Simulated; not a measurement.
**NaSe (quartet): wB97M-V, B2PLYP over vertical spin and charge gaps, def2-QZVPP**

Aim: run NaSe (quartet) with these functionals over vertical spin and charge gaps, and hold them against the top wave-function level at the same points.

The runs use an electronic-structure code, Gaussian basis; def2-QZVPP, all electrons in the functionals, frozen cores in the correlation of double hybrids and RPA.

The runs, in order: wB97M-V, B2PLYP, at charge 0, quartet; charge 0, doublet; charge 0, sextet; charge 1, triplet; charge 1, quintet.

10 further runs of the same task are left out: 10 set aside as unsound or not needed.

## Step 1: What is computed

The geometry is a PBE0/def2-TZVP stationary point (not a proven minimum). No spin-orbit coupling is included. The filled d shell of Se may be among the frozen orbitals whatever the setting's name suggests; the logs give the count.

2 atoms, charge 0, spin multiplicity 4.

Atoms are counted from 1 here; the program's logs count them from 0.

No contacts short enough for the rule that draws bonds.

No dispersion term is added; wB97M-V holds VV10 nonlocal correlation.

The geometry shown and the zero of energy belong to the point charge 0, quartet. The yardstick, RCCSD(T), and other wave-function levels (R restricted, U unrestricted, valence and pair active spaces) come from earlier runs.

## Step 2: wB97M-V, charge 0, quartet

Contents of in.yaml:

```yaml
crystal:
  periodic: [false, false, false]
  atoms:
    - {symbol: Se, position_ang: [0.000000, 0.000000, 0.000000]}
    - {symbol: Na, position_ang: [0.000000, 0.000000, 3.655800]}
basis:
  gaussian: {orbitals: "def2-QZVPP.json"}
magnetization: {spin_polarized: true, initial_magnetization: 3}
hamiltonian: {xc: {name: wB97M-V}}
output: {orbitals: {seedname: orbitals}}
```

Started as:

```
> dft run in.yaml --threads 1 --pin off --events-out ev --progress --plain --max-ram 2393MiB
```

Output, shortened:

```text
Functional definition: wB97M-V
  name "wB97M-V"
  cite "Mardirossian & Head-Gordon, J. Chem. Phys. 144, 214110 (2016) doi:10.1063/1.4952647"
  cite "Becke, J. Chem. Phys. 107, 8554 (1997) doi:10.1063/1.475007"
  cite "Vydrov & Van Voorhis, J. Chem. Phys. 133, 244103 (2010) doi:10.1063/1.3521275"
  # Of w^i u^j: cxij and so on, Table III.
[...]
  gx(w, u) = 1 - cx + cx01*u + cx10*w
  gss(w, u) = css00 + css04*u^4 + css10*w + css20*w^2 + css43*w^4*u^3
  gos(w, u) = cos00 + cos10*w + (cos20 + cos21*u)*w^2 + (cos60 + cos61*u)*w^6
[...]
      + integral(e_c_pw_mod_opposite_spin*gos(b97_w_opposite, b97_u_opposite)) + vv10(b, c)
876 factors; their error is unknown
168 factors; integrals over basis functions are off by at most 3.0e-4 eV
[...]
mean field -69761.06713881 eV, -2563.6719316018 hartree, gradient 7.4e-6 eV, S^2 3.753557; 1 other end points of the search recorded, 0 dependent functions left out
reference -69761.06718133 eV, -2563.6719331641 hartree; 24, 21 occupied and 123, 126 virtual orbitals, 876 factors
Total energy: -69761.06718133 eV, -2563.6719331641 hartree
```

Wall time 66 s (1 thread of Arm Neoverse V1, shared host); peak memory 0.64 GiB.

From the report: ⟨S²⟩ of the determinant 3.754 (pure quartet: 3.75).

## Step 3: wB97M-V, charge 0, doublet

in.yaml: that of step 2 with these lines changed.

```diff
@@ -7,3 +7,3 @@
   gaussian: {orbitals: "def2-QZVPP.json"}
-magnetization: {spin_polarized: true, initial_magnetization: 3}
+magnetization: {spin_polarized: true, initial_magnetization: 1}
 hamiltonian: {xc: {name: wB97M-V}}
```

The command is unchanged.

Output, shortened:

```text
Functional definition: wB97M-V
  name "wB97M-V"
  cite "Mardirossian & Head-Gordon, J. Chem. Phys. 144, 214110 (2016) doi:10.1063/1.4952647"
  cite "Becke, J. Chem. Phys. 107, 8554 (1997) doi:10.1063/1.475007"
  cite "Vydrov & Van Voorhis, J. Chem. Phys. 133, 244103 (2010) doi:10.1063/1.3521275"
  # Of w^i u^j: cxij and so on, Table III.
[...]
  gx(w, u) = 1 - cx + cx01*u + cx10*w
  gss(w, u) = css00 + css04*u^4 + css10*w + css20*w^2 + css43*w^4*u^3
  gos(w, u) = cos00 + cos10*w + (cos20 + cos21*u)*w^2 + (cos60 + cos61*u)*w^6
[...]
      + integral(e_c_pw_mod_opposite_spin*gos(b97_w_opposite, b97_u_opposite)) + vv10(b, c)
876 factors; their error is unknown
168 factors; integrals over basis functions are off by at most 3.0e-4 eV
[...]
mean field -69762.49747605 eV, -2563.7244955258 hartree, gradient 2.5e-5 eV, S^2 0.758756; 5 other end points of the search recorded, 0 dependent functions left out
reference -69762.49754608 eV, -2563.7244980992 hartree; 23, 22 occupied and 124, 125 virtual orbitals, 876 factors
Total energy: -69762.49754608 eV, -2563.7244980992 hartree
```

Run time: 71 s. Hardware: 1 thread of Arm Neoverse V1, shared host; peak memory 0.65 GiB.

From the report: ⟨S²⟩ of the determinant 0.759 (pure doublet: 0.75).

From charge 0, quartet: -1.430 eV.

## Step 4: wB97M-V, charge 0, sextet

in.yaml: that of step 3 with these lines changed.

```diff
@@ -7,3 +7,3 @@
   gaussian: {orbitals: "def2-QZVPP.json"}
-magnetization: {spin_polarized: true, initial_magnetization: 1}
+magnetization: {spin_polarized: true, initial_magnetization: 5}
 hamiltonian: {xc: {name: wB97M-V}}
```

Launched as before.

Output, shortened:

```text
Functional definition: wB97M-V
  name "wB97M-V"
  cite "Mardirossian & Head-Gordon, J. Chem. Phys. 144, 214110 (2016) doi:10.1063/1.4952647"
  cite "Becke, J. Chem. Phys. 107, 8554 (1997) doi:10.1063/1.475007"
  cite "Vydrov & Van Voorhis, J. Chem. Phys. 133, 244103 (2010) doi:10.1063/1.3521275"
  # Of w^i u^j: cxij and so on, Table III.
[...]
  gx(w, u) = 1 - cx + cx01*u + cx10*w
  gss(w, u) = css00 + css04*u^4 + css10*w + css20*w^2 + css43*w^4*u^3
  gos(w, u) = cos00 + cos10*w + (cos20 + cos21*u)*w^2 + (cos60 + cos61*u)*w^6
[...]
      + integral(e_c_pw_mod_opposite_spin*gos(b97_w_opposite, b97_u_opposite)) + vv10(b, c)
876 factors; their error is unknown
168 factors; integrals over basis functions are off by at most 3.0e-4 eV
[...]
mean field -69754.36875512 eV, -2563.4257705412 hartree, gradient 4.4e-6 eV, S^2 8.750467; 5 other end points of the search recorded, 0 dependent functions left out
reference -69754.36877913 eV, -2563.4257714236 hartree; 25, 20 occupied and 122, 127 virtual orbitals, 876 factors
Total energy: -69754.36877913 eV, -2563.4257714236 hartree
```

It took 1.7 min on 1 thread of Arm Neoverse V1, shared host; peak memory 0.66 GiB.

From the report: ⟨S²⟩ of the determinant 8.750 (pure sextet: 8.75).

From charge 0, quartet: +6.698 eV.

## Step 5: wB97M-V, charge 1, triplet

in.yaml: that of step 4 with these lines changed.

```diff
@@ -7,3 +7,4 @@
   gaussian: {orbitals: "def2-QZVPP.json"}
-magnetization: {spin_polarized: true, initial_magnetization: 5}
+total_charge: 1
+magnetization: {spin_polarized: true, initial_magnetization: 2}
 hamiltonian: {xc: {name: wB97M-V}}
```

Same command.

Output, shortened:

```text
Functional definition: wB97M-V
  name "wB97M-V"
  cite "Mardirossian & Head-Gordon, J. Chem. Phys. 144, 214110 (2016) doi:10.1063/1.4952647"
  cite "Becke, J. Chem. Phys. 107, 8554 (1997) doi:10.1063/1.475007"
  cite "Vydrov & Van Voorhis, J. Chem. Phys. 133, 244103 (2010) doi:10.1063/1.3521275"
  # Of w^i u^j: cxij and so on, Table III.
[...]
  gx(w, u) = 1 - cx + cx01*u + cx10*w
  gss(w, u) = css00 + css04*u^4 + css10*w + css20*w^2 + css43*w^4*u^3
  gos(w, u) = cos00 + cos10*w + (cos20 + cos21*u)*w^2 + (cos60 + cos61*u)*w^6
[...]
      + integral(e_c_pw_mod_opposite_spin*gos(b97_w_opposite, b97_u_opposite)) + vv10(b, c)
876 factors; their error is unknown
168 factors; integrals over basis functions are off by at most 3.0e-4 eV
[...]
mean field -69756.34174935 eV, -2563.4982767420 hartree, gradient 1.8e-5 eV, S^2 2.004009; 1 other end points of the search recorded, 0 dependent functions left out
reference -69756.34179189 eV, -2563.4982783053 hartree; 23, 21 occupied and 124, 126 virtual orbitals, 876 factors
Total energy: -69756.34179189 eV, -2563.4982783053 hartree
```

Wall time 61 s (1 thread of Arm Neoverse V1, shared host); peak memory 0.63 GiB.

From the report: ⟨S²⟩ of the determinant 2.004 (pure triplet: 2.00).

From charge 0, quartet: +4.725 eV.

## Step 6: wB97M-V, charge 1, quintet

in.yaml: that of step 5 with these lines changed.

```diff
@@ -8,3 +8,3 @@
 total_charge: 1
-magnetization: {spin_polarized: true, initial_magnetization: 2}
+magnetization: {spin_polarized: true, initial_magnetization: 4}
 hamiltonian: {xc: {name: wB97M-V}}
```

Same command.

Output, shortened:

```text
Functional definition: wB97M-V
  name "wB97M-V"
  cite "Mardirossian & Head-Gordon, J. Chem. Phys. 144, 214110 (2016) doi:10.1063/1.4952647"
  cite "Becke, J. Chem. Phys. 107, 8554 (1997) doi:10.1063/1.475007"
  cite "Vydrov & Van Voorhis, J. Chem. Phys. 133, 244103 (2010) doi:10.1063/1.3521275"
  # Of w^i u^j: cxij and so on, Table III.
[...]
  gx(w, u) = 1 - cx + cx01*u + cx10*w
  gss(w, u) = css00 + css04*u^4 + css10*w + css20*w^2 + css43*w^4*u^3
  gos(w, u) = cos00 + cos10*w + (cos20 + cos21*u)*w^2 + (cos60 + cos61*u)*w^6
[...]
      + integral(e_c_pw_mod_opposite_spin*gos(b97_w_opposite, b97_u_opposite)) + vv10(b, c)
876 factors; their error is unknown
168 factors; integrals over basis functions are off by at most 3.0e-4 eV
[...]
mean field -69751.46523669 eV, -2563.3190682073 hartree, gradient 6.8e-5 eV, S^2 6.000590; 0 other end points of the search recorded, 0 dependent functions left out
reference -69751.46529085 eV, -2563.3190701976 hartree; 24, 20 occupied and 123, 127 virtual orbitals, 876 factors
Total energy: -69751.46529085 eV, -2563.3190701976 hartree
```

Wall time 24 s (1 thread of Arm Neoverse V1, shared host); peak memory 0.49 GiB.

From the report: ⟨S²⟩ of the determinant 6.001 (pure quintet: 6.00).

From charge 0, quartet: +9.602 eV.

## Step 7: B2PLYP, charge 0, quartet

Contents of in.yaml:

```yaml
crystal:
  periodic: [false, false, false]
  atoms:
    - {symbol: Se, position_ang: [0.000000, 0.000000, 0.000000]}
    - {symbol: Na, position_ang: [0.000000, 0.000000, 3.655800]}
basis:
  gaussian: {orbitals: "def2-QZVPP.json"}
magnetization: {spin_polarized: true, initial_magnetization: 3}
hamiltonian: {xc: {name: B2PLYP}}
correlation: {electrons: outside_noble_gas}
```

Same command.

Output, shortened:

```text
Functional definition: B2PLYP
  name "B2PLYP"
  cite "Grimme, J. Chem. Phys. 124, 034108 (2006) doi:10.1063/1.2148954"
  cite "Becke, Phys. Rev. A 38, 3098 (1988) doi:10.1103/PhysRevA.38.3098"
  cite "Lee, Yang & Parr, Phys. Rev. B 37, 785 (1988) doi:10.1103/PhysRevB.37.785"
[...]
953 factors; integrals over basis functions are off by at most 8.5e-4 eV
[...]
mean field -69749.78335071 eV, -2563.2572600372 hartree, gradient 4.5e-6 eV, S^2 3.755418; 4 other end points of the search recorded, 0 dependent functions left out
19 core orbitals not correlated: weight in the atoms' cores, before any rotation towards them, 1.000 or more for the frozen orbitals, at most 0.000 for the correlated occupied ones
reference -69749.78348359 eV, -2563.2572649206 hartree; 5, 2 occupied and 123, 126 virtual orbitals, 953 factors
second order -3.73082164 eV of doubles, -0.00000000 eV of singles
Total energy: -69750.79080543 eV, -2563.2942833155 hartree
```

Run time: 31 s. Hardware: 1 thread of Arm Neoverse V1, shared host; peak memory 0.38 GiB.

From the report: ⟨S²⟩ of the determinant 3.755 (pure quartet: 3.75).

## Step 8: B2PLYP, charge 0, doublet

in.yaml: that of step 7 with these lines changed.

```diff
@@ -7,3 +7,3 @@
   gaussian: {orbitals: "def2-QZVPP.json"}
-magnetization: {spin_polarized: true, initial_magnetization: 3}
+magnetization: {spin_polarized: true, initial_magnetization: 1}
 hamiltonian: {xc: {name: B2PLYP}}
```

Same command.

Output, shortened:

```text
Functional definition: B2PLYP
  name "B2PLYP"
  cite "Grimme, J. Chem. Phys. 124, 034108 (2006) doi:10.1063/1.2148954"
  cite "Becke, Phys. Rev. A 38, 3098 (1988) doi:10.1103/PhysRevA.38.3098"
  cite "Lee, Yang & Parr, Phys. Rev. B 37, 785 (1988) doi:10.1103/PhysRevB.37.785"
[...]
953 factors; integrals over basis functions are off by at most 8.5e-4 eV
[...]
mean field -69750.88640871 eV, -2563.2977966710 hartree, gradient 9.7e-6 eV, S^2 0.799038; 8 other end points of the search recorded, 0 dependent functions left out
19 core orbitals not correlated: weight in the atoms' cores, before any rotation towards them, 1.000 or more for the frozen orbitals, at most 0.000 for the correlated occupied ones
reference -69750.88655071 eV, -2563.2978018895 hartree; 4, 3 occupied and 124, 125 virtual orbitals, 953 factors
second order -4.91864950 eV of doubles, -0.00000000 eV of singles
Total energy: -69752.21458607 eV, -2563.3466062890 hartree
```

Wall time 35 s (1 thread of Arm Neoverse V1, shared host); peak memory 0.46 GiB.

From the report: ⟨S²⟩ of the determinant 0.799 (pure doublet: 0.75).

From charge 0, quartet: -1.424 eV.

## Step 9: B2PLYP, charge 0, sextet

in.yaml: that of step 8 with these lines changed.

```diff
@@ -7,3 +7,3 @@
   gaussian: {orbitals: "def2-QZVPP.json"}
-magnetization: {spin_polarized: true, initial_magnetization: 1}
+magnetization: {spin_polarized: true, initial_magnetization: 5}
 hamiltonian: {xc: {name: B2PLYP}}
```

Same command.

Output, shortened:

```text
Functional definition: B2PLYP
  name "B2PLYP"
  cite "Grimme, J. Chem. Phys. 124, 034108 (2006) doi:10.1063/1.2148954"
  cite "Becke, Phys. Rev. A 38, 3098 (1988) doi:10.1103/PhysRevA.38.3098"
  cite "Lee, Yang & Parr, Phys. Rev. B 37, 785 (1988) doi:10.1103/PhysRevB.37.785"
[...]
953 factors; integrals over basis functions are off by at most 8.5e-4 eV
[...]
mean field -69743.24120158 eV, -2563.0168404913 hartree, gradient 2.0e-6 eV, S^2 8.750563; 9 other end points of the search recorded, 0 dependent functions left out
19 core orbitals not correlated: weight in the atoms' cores, before any rotation towards them, 1.000 or more for the frozen orbitals, at most 0.000 for the correlated occupied ones
reference -69743.24132775 eV, -2563.0168451281 hartree; 6, 1 occupied and 122, 127 virtual orbitals, 953 factors
second order -3.09558164 eV of doubles, -0.00000000 eV of singles
Total energy: -69744.07713480 eV, -2563.0475604704 hartree
```

Wall time 48 s (1 thread of Arm Neoverse V1, shared host); peak memory 0.38 GiB.

From the report: ⟨S²⟩ of the determinant 8.751 (pure sextet: 8.75).

From charge 0, quartet: +6.714 eV.

## Step 10: B2PLYP, charge 1, triplet

in.yaml: that of step 9 with these lines changed.

```diff
@@ -7,3 +7,4 @@
   gaussian: {orbitals: "def2-QZVPP.json"}
-magnetization: {spin_polarized: true, initial_magnetization: 5}
+total_charge: 1
+magnetization: {spin_polarized: true, initial_magnetization: 2}
 hamiltonian: {xc: {name: B2PLYP}}
```

Same command.

Output, shortened:

```text
Functional definition: B2PLYP
  name "B2PLYP"
  cite "Grimme, J. Chem. Phys. 124, 034108 (2006) doi:10.1063/1.2148954"
  cite "Becke, Phys. Rev. A 38, 3098 (1988) doi:10.1103/PhysRevA.38.3098"
  cite "Lee, Yang & Parr, Phys. Rev. B 37, 785 (1988) doi:10.1103/PhysRevB.37.785"
[...]
953 factors; integrals over basis functions are off by at most 8.5e-4 eV
[...]
mean field -69745.03177190 eV, -2563.0826427368 hartree, gradient 7.8e-6 eV, S^2 2.006845; 4 other end points of the search recorded, 0 dependent functions left out
19 core orbitals not correlated: weight in the atoms' cores, before any rotation towards them, 1.000 or more for the frozen orbitals, at most 0.000 for the correlated occupied ones
reference -69745.03189734 eV, -2563.0826473468 hartree; 4, 2 occupied and 124, 126 virtual orbitals, 953 factors
second order -3.65256982 eV of doubles, -0.00000000 eV of singles
Total energy: -69746.01809120 eV, -2563.1188893024 hartree
```

It took 24 s on 1 thread of Arm Neoverse V1, shared host; peak memory 0.38 GiB.

From the report: ⟨S²⟩ of the determinant 2.007 (pure triplet: 2.00).

From charge 0, quartet: +4.773 eV.

## Step 11: B2PLYP, charge 1, quintet

in.yaml: that of step 10 with these lines changed.

```diff
@@ -8,3 +8,3 @@
 total_charge: 1
-magnetization: {spin_polarized: true, initial_magnetization: 2}
+magnetization: {spin_polarized: true, initial_magnetization: 4}
 hamiltonian: {xc: {name: B2PLYP}}
```

Launched as before.

Output, shortened:

```text
Functional definition: B2PLYP
  name "B2PLYP"
  cite "Grimme, J. Chem. Phys. 124, 034108 (2006) doi:10.1063/1.2148954"
  cite "Becke, Phys. Rev. A 38, 3098 (1988) doi:10.1103/PhysRevA.38.3098"
  cite "Lee, Yang & Parr, Phys. Rev. B 37, 785 (1988) doi:10.1103/PhysRevB.37.785"
[...]
953 factors; integrals over basis functions are off by at most 8.5e-4 eV
[...]
mean field -69740.43513427 eV, -2562.9137194196 hartree, gradient 2.6e-6 eV, S^2 6.000631; 0 other end points of the search recorded, 0 dependent functions left out
19 core orbitals not correlated: weight in the atoms' cores, before any rotation towards them, 1.000 or more for the frozen orbitals, at most 0.000 for the correlated occupied ones
reference -69740.43527818 eV, -2562.9137247084 hartree; 5, 1 occupied and 123, 127 virtual orbitals, 953 factors
second order -2.80404021 eV of doubles, -0.00000000 eV of singles
Total energy: -69741.19236904 eV, -2562.9415472842 hartree
```

It took 9.5 s on 1 thread of Arm Neoverse V1, shared host; peak memory 0.33 GiB.

From the report: ⟨S²⟩ of the determinant 6.001 (pure quintet: 6.00).

From charge 0, quartet: +9.598 eV.

## Step 12: Against the wave-function levels

No level is safe as a reference over these points; RCCSD(T) serves as a yardstick only. It comes from earlier runs at the same points. Energies in eV, counted from charge 0, quartet; blanks weren't run or aren't comparable.

| level | quartet to doublet | quartet to sextet | ionisation to the triplet cation | ionisation to the quintet cation |
| --- | --- | --- | --- | --- |
| RCCSD(T) | -1.472 | 6.570 | 4.579 | 9.462 |
| wB97M-V | -1.430 | 6.698 | 4.725 | 9.602 |
| B2PLYP | -1.424 | 6.714 | 4.773 | 9.598 |

Largest miss and mean time a point (RCCSD(T) took 2.3 min a point; shared hosts):

| level | largest miss (eV) | where | time a point |
| --- | --- | --- | --- |
| wB97M-V | +0.146 | ionisation to the triplet cation | 64 s |
| B2PLYP | +0.193 | ionisation to the triplet cation | 29 s |

## Step 13: What came out

| quantity | value |
| --- | --- |
| quartet to doublet, RCCSD(T) | -1.472 eV |
| quartet to sextet, RCCSD(T) | 6.570 eV |
| ionisation to the triplet cation, RCCSD(T) | 4.579 eV |
| ionisation to the quintet cation, RCCSD(T) | 9.462 eV |
| largest miss, wB97M-V | +0.146 eV (ionisation to the triplet cation) |
| largest miss, B2PLYP | +0.193 eV (ionisation to the triplet cation) |

What this shows: Of the functionals, wB97M-V keep the smallest largest miss at the points compared (at most 0.146 eV) and B2PLYP strays most (0.193 eV, at ionisation to the triplet cation). Functionals and the yardstick converge differently with the basis, so part of each miss in def2-QZVPP is the basis. The yardstick itself may be off where one determinant is a poor start.
